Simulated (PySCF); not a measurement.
# CaH (SMILES [CaH]): U-wB97X-V/STO-3G

What is the vertical doublet–quartet gap of CaH at U-wB97X-V/STO-3G? The job is set up through a Python script.

The results are computed with PySCF 2.14.0.

10 further runs of the same task are left out: 10 set aside as unsound or not needed.

### Step 1. Starting point

CaH has 2 atoms, charge 0, and is taken as a doublet. SMILES: `[CaH]`. The coordinates come from a PBE0-D4/def2-TZVP relaxation.

Bond lengths: Ca1–H2 1.990 Å.

### Step 2. A single-point energy at U-wB97X-V/STO-3G

job.py reads:

```python
from pyscf import gto, dft

mol = gto.M(
    atom='''
Ca     0.000000     0.000000     0.037870
H      0.000000     0.000000     3.798047
''',
    basis='sto-3g',
    max_memory=1860,
    spin=1,
    verbose=4,
    unit='bohr',
)

calc0 = dft.UKS(mol)
calc0.xc = 'wb97x-v'
calc0.conv_tol = 1e-10
calc0.nlcgrids.level = 1
calc0.grids.level = 5
calc0.kernel()
if not calc0.converged:
    calc0 = calc0.newton().run(calc0.mo_coeff, calc0.mo_occ)

etot = calc0.e_tot
print('Final energy', etot)
```

Command:

```console
OMP_NUM_THREADS=1 python job.py
```

Log:

```text
PySCF version 2.14.0

[INPUT] num. atoms = 2
[INPUT] num. electrons = 21
[INPUT] charge = 0
[INPUT] spin (= nelec alpha-beta = 2S) = 1
[INPUT] symmetry False subgroup None
[INPUT] Mole.unit = bohr
[INPUT] Symbol           X                Y                Z      unit          X                Y                Z       unit  Magmom
[INPUT]  1 Ca     0.000000000000   0.000000000000   0.020039940978 AA    0.000000000000   0.000000000000   0.037870000000 Bohr   0.0
[INPUT]  2 H      0.000000000000   0.000000000000   2.009839918403 AA    0.000000000000   0.000000000000   3.798047000000 Bohr   0.0

nuclear repulsion = 5.31889855185009
number of shells = 8
number of NR pGTOs = 42
number of NR cGTOs = 14
basis = sto-3g
ecp = {}

******** <class 'pyscf.dft.uks.UKS'> ********
method = UKS
initial guess = minao
damping factor = 0
level_shift factor = 0
DIIS = <class 'pyscf.scf.diis.CDIIS'>
diis_start_cycle = 1
diis_space = 8
diis_damp = 0
SCF conv_tol = 1e-10
SCF conv_tol_grad = None
SCF max_cycles = 50
direct_scf = True
direct_scf_tol = 1e-13
number electrons alpha = 11  beta = 10
XC library pyscf.dft.libxc version 7.0.0
    S. Lehtola, C. Steigemann, M. J.T. Oliveira, and M. A.L. Marques.,  SoftwareX 7, 1–5 (2018)
XC functionals = wb97x-v
    N. Mardirossian and M. Head-Gordon.,  Phys. Chem. Chem. Phys. 16, 9904-9924 (2014)
radial grids:
    Treutler-Ahlrichs [JCP 102, 346 (1995); DOI:10.1063/1.469408] (M4) radial grids

becke partition: Becke, JCP 88, 2547 (1988); DOI:10.1063/1.454033
pruning grids: <function nwchem_prune>
grids dens level: 5
symmetrized grids: False
atomic radii adjust function: <function treutler_atomic_radii_adjust>
** Following is NLC and NLC Grids **
NLC functional = wb97x-v
radial grids:
    Treutler-Ahlrichs [JCP 102, 346 (1995); DOI:10.1063/1.469408] (M4) radial grids

becke partition: Becke, JCP 88, 2547 (1988); DOI:10.1063/1.454033
pruning grids: <function nwchem_prune>
grids dens level: 1
symmetrized grids: False
atomic radii adjust function: <function treutler_atomic_radii_adjust>
small_rho_cutoff = 0
Set gradient conv threshold to 1e-05
tot grids = 68280
tot grids = 9808
init E= -670.63318730762
[... the frontier-level lines of each cycle are left out ...]


cycle= 1 E= -671.146610485009  delta_E= -0.513  |g|= 0.0864  |ddm|= 1.21
cycle= 2 E= -671.160134651456  delta_E= -0.0135  |g|= 0.0249  |ddm|= 0.369
cycle= 3 E= -671.161949321017  delta_E= -0.00181  |g|= 0.0115  |ddm|= 0.104
cycle= 4 E= -671.162513738946  delta_E= -0.000564  |g|= 0.00462  |ddm|= 0.0785
cycle= 5 E= -671.162629312616  delta_E= -0.000116  |g|= 0.0025  |ddm|= 0.032
cycle= 6 E= -671.162670224087  delta_E= -4.09e-05  |g|= 0.000331  |ddm|= 0.0299
cycle= 7 E= -671.162670609743  delta_E= -3.86e-07  |g|= 2.97e-05  |ddm|= 0.00291
cycle= 8 E= -671.162670613059  delta_E= -3.32e-09  |g|= 1.88e-06  |ddm|= 0.000214
cycle= 9 E= -671.162670613065  delta_E= -6.48e-12  |g|= 1.79e-07  |ddm|= 1.1e-05
Extra cycle  E= -671.162670613065  delta_E= 1.14e-13  |g|= 1e-07  |ddm|= 6.59e-07
converged SCF energy = -671.162670613065  <S^2> = 0.75838511  2S+1 = 2.0083676
Final energy -671.1626706130653
```

It took 5.4 s on 1 thread of Arm Neoverse V1, shared host; peak memory 0.16 GiB.

### Step 3. The quartet at the same level

calc.py reads:

```python
from pyscf import gto, dft

mol = gto.M(
    atom=[
    ('Ca', (0.000000, 0.000000, 0.020040)),
    ('H', (-0.000000, -0.000000, 2.009840)),
],
    verbose=3,
    spin=3,
    max_memory=1860,
    basis='sto-3g',
    charge=0,
)

mf = dft.UKS(mol)
mf.xc = 'wb97x-v'
mf.nlcgrids.level = 1
mf.conv_tol = 1e-10
mf.grids.level = 5
mf.kernel()
if not mf.converged:
    mf = mf.newton().run(mf.mo_coeff, mf.mo_occ)

e_final = mf.e_tot
print('E(%s) = %.9f' % ('WB97X-V', e_final))
```

Command:

```console
OMP_NUM_THREADS=1 python calc.py
```

Log:

```text
WARN: HOMO 0.116984948258592 >= LUMO -0.341196947100461

converged SCF energy = -670.963446124073  <S^2> = 3.7500729  2S+1 = 4.0000364
E(WB97X-V) = -670.963446124
```

Wall time 4.8 s (1 thread of Arm Neoverse V1, shared host); peak memory 0.16 GiB.

### Step 4. What came out

Level: U-wB97X-V/STO-3G.

| quantity | value |
| --- | --- |
| doublet: total energy | -671.16267 Eh |
| doublet: dipole moment | 1.59 D |
| doublet: HOMO energy (highest over α and β) | -4.22 eV |
| doublet: LUMO energy (lowest over α and β) | 2.32 eV |
| doublet: ⟨S²⟩ | 0.758 |
| quartet: total energy | -670.96345 Eh |
| quartet: dipole moment | 2.73 D |
| quartet: HOMO energy (highest over α and β) | -1.61 eV |
| quartet: LUMO energy (lowest over α and β) | -0.04 eV |
| quartet: ⟨S²⟩ | 3.750 |
| vertical energy of the quartet above the doublet | 5.421 eV |

In words: At this shape the quartet lies 5.42 eV (523 kJ/mol) above the doublet. In a minimal basis such a difference can be off by several eV, whatever the method.
